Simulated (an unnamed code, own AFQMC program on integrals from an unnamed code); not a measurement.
# GaPHF (singlet): quantum Monte Carlo beside coupled cluster, cc-pVDZ, part 2 of 2

unnamed code, Gaussian basis, and an in-house AFQMC program on its integrals; all values are calculated; cc-pVDZ, frozen cores.

### Step 13. Phaseless AFQMC, single-determinant trial on RHF

It reads the integrals that the CCSD(T) run on this determinant wrote.

Launch:

```sh
> afqmc ham --method phaseless --trial hf --walkers 120 --populations 1 --least-time 40 --time-step 0.005 --steps-per-block 20 --equilibration-blocks 112 --max-blocks 600 --target-error 0.00144 --factor-cut 1e-05 --seed 2863 --taylor-order 6
```

The program printed:

```text
orbitals 44  electrons 8 8  factors 346 of 690
reference energy -2363.99083535 Eh
CCSD correlation -0.38423436 Eh in 13 cycles, weight of the determinant in the CISD state 0.8450
energy of the start -2363.990835 Eh
 block  time / (1/Eh)  mean weight  energy / Eh
     1     0.100  1.0012  -2364.108587
     2     0.200  1.0035  -2364.169615
     3     0.300  1.0034  -2364.221542
     4     0.400  1.0031  -2364.231602
     5     0.500  1.0019  -2364.258227
     6     0.600  1.0010  -2364.266395
     7     0.700  1.0009  -2364.284356
     8     0.800  0.9989  -2364.272327
     9     0.900  1.0012  -2364.293231
    10     1.000  0.9974  -2364.314614
    18     1.800  1.0035  -2364.358050
    35     3.500  1.0007  -2364.472813
    52     5.200  0.9986  -2364.352223
    69     6.900  1.0004  -2364.404204
    86     8.600  0.9991  -2364.389569
   103    10.300  1.0000  -2364.376631
   120    12.000  0.9979  -2364.458482
   137    13.700  0.9981  -2364.424489
   154    15.400  1.0018  -2364.377889
   171    17.100  0.9992  -2364.377407
   188    18.800  0.9997  -2364.439412
   205    20.500  1.0011  -2364.428141
   222    22.200  1.0009  -2364.416217
   239    23.900  0.9982  -2364.432924
   256    25.600  0.9989  -2364.344475
   273    27.300  0.9992  -2364.470950
   290    29.000  0.9986  -2364.364002
   307    30.700  1.0012  -2364.421849
   324    32.400  1.0009  -2364.431441
   341    34.100  1.0005  -2364.371961
   358    35.800  0.9994  -2364.365602
   375    37.500  0.9988  -2364.412016
   392    39.200  1.0006  -2364.496097
   409    40.900  1.0015  -2364.394316
   426    42.600  0.9969  -2364.439038
   443    44.300  0.9994  -2364.346840
   460    46.000  1.0002  -2364.402848
   477    47.700  0.9974  -2364.374421
   494    49.400  1.0004  -2364.373166
   511    51.100  1.0020  -2364.420190
   528    52.800  1.0006  -2364.431141
   545    54.500  0.9992  -2364.427517
   562    56.200  0.9998  -2364.387999
   579    57.900  0.9977  -2364.445014
   596    59.600  0.9978  -2364.375033
   613    61.300  0.9994  -2364.366145
   630    63.000  0.9975  -2364.352061
   647    64.700  0.9973  -2364.374610
   664    66.400  1.0015  -2364.406469
   681    68.100  0.9999  -2364.403779
   698    69.800  1.0032  -2364.408618
blocks merged  error / Eh  count
     1  0.001352  600
     2  0.001779  300
     4  0.002290  150
     8  0.002786  75
    16  0.003349  37
    32  0.003198  18
    64  0.002536  9
energy -2364.399435 +/- 0.003349 Eh
```

Energy -64338.5863 ± 0.0911 eV. Caveats: constraint bias not in the error; error above the target.

### Step 14. Free-projection AFQMC, CISD trial on RHF

It reads the integrals that the CCSD(T) run on this determinant wrote.

Launch:

```sh
> afqmc ham --method free --trial cisd --walkers 60 --time-step 0.03 --max-blocks 80 --target-error 0.00048 --factor-cut 1e-05 --seed 1167 --times 0,0.21,0.42,0.81,1.2,1.8,2.4,3 --taylor-order 8
```

The program printed:

```text
orbitals 44  electrons 8 8  factors 346 of 690
reference energy -2363.99083535 Eh
CCSD correlation -0.38423436 Eh in 13 cycles, weight of the determinant in the CISD state 0.8450
repeat  energy at the last time / Eh  error
    10  -2364.388582  0.005599
    20  -2364.384513  0.003022
    30  -2364.386820  0.002301
    40  -2364.388421  0.002083
    50  -2364.388982  0.001820
    60  -2364.389597  0.001607
    70  -2364.389792  0.001535
    80  -2364.389197  0.001453
time / (1/Eh)  energy / Eh  error  mean overlap
  0.00  -2364.375297  0.000809  1.1811
  0.21  -2364.381073  0.000669  1.1782
  0.42  -2364.382315  0.000627  1.1963
  0.81  -2364.386761  0.000585  1.1874
  1.20  -2364.386337  0.000822  1.2212
  1.80  -2364.388911  0.000949  1.2163
  2.40  -2364.388361  0.001095  1.2306
  3.00  -2364.389197  0.001453  1.2434
energy -2364.389197 +/- 0.001453 Eh
```

Energy -64338.3077 ± 0.0395 eV. The run doesn't count as converged. Caveats: remainder of the start not in the error; error above the target.

### Step 15. UHF

File in.yaml:

```yaml
crystal:
  periodic: [false, false, false]
  atoms:
    - {symbol: F, position_ang: [0.000000, 0.016883, 2.021567]}
    - {symbol: Ga, position_ang: [0.000000, 0.007003, 0.292099]}
    - {symbol: P, position_ang: [0.000000, -0.070354, -1.841497]}
    - {symbol: H, position_ang: [0.000000, 1.359302, -1.720802]}
basis:
  gaussian: {orbitals: cc-pVDZ}
magnetization: {spin_polarized: true, initial_magnetization: 0}
hamiltonian: {xc: hf}
output: {orbitals: {seedname: orbitals}}
```

Launch:

```sh
> dft run in.yaml --threads 1 --pin off --events-out ev --progress --plain --max-ram 1843MiB
```

The program printed:

```text
Functional definition: HF
  name "HF"
  cite "Fock, Z. Phys. 61, 126 (1930) doi:10.1007/BF01340294"
  parent pbe
  exchange = exact_x
  correlation = 0
690 factors; integrals over basis functions are off by at most 1.3e-3 eV
mean field evaluation 1: about -64325.5750 eV, gradient 2.1e1 eV
mean field evaluation 2: about -64325.5989 eV, gradient 2.1e1 eV
mean field evaluation 4: about -64327.4289 eV, gradient 1.2e0 eV
mean field evaluation 8: about -64327.4673 eV, gradient 9.3e-2 eV
mean field evaluation 16: about -64326.8658 eV, gradient 2.9e0 eV
mean field evaluation 32: about -64315.9777 eV, gradient 1.8e1 eV
mean field evaluation 64: about -64327.4677 eV, gradient 2.4e-5 eV
mean field -64327.46770273 eV, -2363.9908353515 hartree, gradient 2.4e-5 eV, S^2 0.000000; 0 other end points of the search recorded, 0 dependent functions left out
reference -64327.46770273 eV, -2363.9908353515 hartree; 28, 28 occupied and 36, 36 virtual orbitals, 690 factors
Total energy: -64327.46770273 eV, -2363.9908353515 hartree
```

Wall time 2.1 s (1 thread of Arm Neoverse V1, shared host); peak memory 0.32 GiB.

From the report: ⟨S²⟩ of the determinant 0.000 (pure singlet: 0.00).

### Step 16. All levels side by side

On the RHF determinant, counted from CCSD(T) (a yardstick, not exact):

```
                                                             level  energy (eV)  from CCSD(T) (meV)  statistical error (meV)
                                                                HF  -64327.4677            +10771.9                                  
                                                               MP2  -64337.3606              +879.0                                  
                                                              CCSD  -64337.9233              +316.4                                  
                                                           CCSD(T)  -64338.2396                 0.0                                  
               Phaseless AFQMC, CISD trial, step 0.005, 60 walkers  -64338.3036               -63.9                     33.8
Phaseless AFQMC, single-determinant trial, step 0.005, 120 walkers  -64338.5863              -346.6                     91.1
```

The functionals' totals stand on their own zeros and serve differences with other points: PBE -64384.783 eV; r2SCAN -64397.351 eV; PBE0 -64386.528 eV; B3LYP -64401.317 eV; wB97M-V -64395.446 eV; B2PLYP -64382.646 eV.

### Step 17. What came out

This closing draws on all 2 parts.

| quantity | value |
| --- | --- |
| Phaseless AFQMC, CISD trial on RHF from CCSD(T) | -63.9 ± 33.8 meV |
| Phaseless AFQMC, single-determinant trial on RHF from CCSD(T) | -346.6 ± 91.1 meV |

On RHF the phaseless walk with the CISD trial lies -63.9 meV from CCSD(T), within three error bars. Error bars are statistical and leave out the constraint, the time step and what remains of the start.
